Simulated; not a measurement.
**GeH₂ (singlet): inputs that go wrong at a displaced geometry (v1)**

3 inputs are run for GeH₂ (singlet) as typed; the log has to tell whether the result can be used and what must change.

The runs use an electronic-structure code, Gaussian basis; the settings change from run to run.

15 further runs of the same task are left out: 1 for a mislabelled method, 5 that didn't finish, 9 set aside as unsound or not needed.

## Step 1: The system

The geometry is a PBE0/def2-TZVP stationary point (not a proven minimum) with its atoms shifted at random (size 0.040 Å). No spin-orbit coupling is included. The filled d shell of Ge may be among the frozen orbitals whatever the setting's name suggests; the logs give the count.

3 atoms, charge 0, spin multiplicity 1.

Atoms are counted from 1 here; the program's logs count them from 0.

Bond lengths: Ge1–H2 1.591 Å, Ge1–H3 1.588 Å. Angles: H2–Ge1–H3 88.9°.

## Step 2: Input 1

Contents of in.yaml:

```yaml
crystal:
  periodic: [false, false, false]
  atoms:
    - {symbol: Ge, position_ang: [-0.001181, -0.057882, 0.001655]}
    - {symbol: H, position_ang: [-0.002755, 2.029683, -2.161373]}
    - {symbol: H, position_ang: [0.087882, 2.141750, 2.042017]}
basis:
  gaussian: {orbitals: def2-SVPD}
magnetization: {spin_polarized: false}
hamiltonian: {pseudopotentials: {relativity: scalar}}
correlation: {method: mp2, electrons: outside_noble_gas}
scf: {lower_state_search: full}
```

The run is started by

```bash
$ dft run in.yaml --threads 1 --pin off --events-out ev --progress --plain --max-ram 2393MiB
```

What it wrote:

```text
Functional definition: HF
  name "HF"
  cite "Fock, Z. Phys. 61, 126 (1930) doi:10.1007/BF01340294"
  parent pbe
  exchange = exact_x
  correlation = 0
521 factors; integrals over basis functions are off by at most 4.8e-4 eV
mean field evaluation 1: about -56952.1069 eV, gradient 1.8e1 eV
mean field evaluation 2: about -56952.1077 eV, gradient 1.8e1 eV
mean field evaluation 4: about -56955.6687 eV, gradient 2.2e0 eV
mean field evaluation 8: about -56955.7082 eV, gradient 1.7e-1 eV
mean field evaluation 16: about -56951.3703 eV, gradient 4.7e0 eV
mean field -56955.70860337 eV, -2093.0836852079 hartree, gradient 3.7e-6 eV, S^2 0.000000; 1 other end points of the search recorded, 0 dependent functions left out; unrestricted orbitals would lower it
mean field evaluation 32: about -56955.8449 eV, gradient 2.4e1 eV
unrestricted determinant -56958.89023367 eV, -2093.2006079649 hartree, S^2 1.8076
14 core orbitals not correlated: weight in the atoms' cores, before any rotation towards them, 1.000 or more for the frozen orbitals, at most 0.000 for the correlated occupied ones
reference -56955.70860337 eV, -2093.0836852079 hartree; 3, 3 occupied and 37, 37 virtual orbitals, 521 factors
second order -3.32833344 eV of doubles, -0.00000000 eV of singles
Total energy: -56959.03693681 eV, -2093.2059992059 hartree
Relativity: scalar
```

It took 0.75 s on 1 thread of Arm Neoverse V2, shared host.

**Diagnosis.** The run converged, which proves nothing about the input. The coordinates are scaled by the bohr-ångström factor. The shortest distance is 3.00 Å, against 1.59 Å in the geometry of step 1. Its energy belongs to another geometry. Fix: restore the coordinates in ångström.

## Step 3: Input 2

Contents of in.yaml:

```yaml
crystal:
  periodic: [false, false, false]
  atoms:
    - {symbol: Ge, position_ang: [-0.000625, -0.030630, 0.000876]}
    - {symbol: H, position_ang: [-0.001458, 1.074077, -1.143765]}
    - {symbol: H, position_ang: [0.046506, 1.133381, 1.080604]}
basis:
  gaussian: {orbitals: cc-pVDZ}
correlation: {active_space: {window: {electrons: 2, orbitals: 2}, states: [{multiplicity: 1, weights: [-1, 1]}]}}
scf: {lower_state_search: full}
```

Same command.

What it wrote:

```text
Error: set 0 asks for 2 states and needs as many positive weights; it has [-1.0, 1.0]
```

Run time: 0.03 s. Hardware: 1 thread of Arm Neoverse V2, shared host.

Diagnosis: The run was refused. The list of states asked for (weights, spin or count) can't be met. Fix: mend what the message names.

## Step 4: Input 3

Contents of in.yaml:

```yaml
crystal:
  periodic: [false, false, false]
  atoms:
    - {symbol: Ge, position_ang: [-0.000625, -0.030630, 0.000876]}
    - {symbol: H, position_ang: [-0.001458, 1.074077, -1.143765]}
    - {symbol: H, position_ang: [0.046506, 1.133381, 1.080604]}
basis:
  gaussian: {orbitals: cc-pVDZ}
magnetization: {spin_polarized: false}
correlation: {method: mrci, electrons: all}
output: {forces: true}
```

Launched as before.

What it wrote:

```text
Error: YAML parse error: error: line 10 column 23: unknown variant `mrci`, expected one of mp2, rpa, ccsd, ccsd_t, bccd, bccd_t, ccsdt, ccsdt_q, ccsdt_q_b, ccsdtq, fci, sc_nevpt2, fic_nevpt4_sd, fic_mrcisd_q, fic_mrcisd_q_relaxed
  --> <input>:10:23
   |
 8 |   gaussian: {orbitals: cc-pVDZ}
 9 | magnetization: {spin_polarized: false}
10 | correlation: {method: mrci, electrons: all}
   |                       ^ unknown variant `mrci`, expected one of mp2, rpa, ccsd, ccsd_t, bccd, bccd_t, ccsdt, ccsdt_q, ccsdt_q_b, ccsdtq, fci, sc_nevpt2, fic_nevpt4_sd, fic_mrcisd_q, fic_mrcisd_q_relaxed
11 | output: {forces: true}
   |
```

It took 0.03 s on 1 thread of Arm Neoverse V2, shared host.

What is wrong: The run was refused. The method's name isn't one that the program knows. To mend it, name one from the list in the message.

## Step 5: Summary

```tsv
input	level	ended	cause	time
1	MP2 on RHF/def2-SVPD	converged	the coordinates are scaled by the bohr-ångström factor	0.75 s
2	CASSCF(2,2)/cc-pVDZ	refused	the list of states asked for (weights, spin or count) can't be met	0.03 s
3	'mrci'/cc-pVDZ	refused	the method's name isn't one that the program knows	0.03 s
```

1 converged, 2 refused. The input that converges on a wrong geometry or spin is the dangerous one: no error points at it, so geometry and ⟨S²⟩ have to be checked.
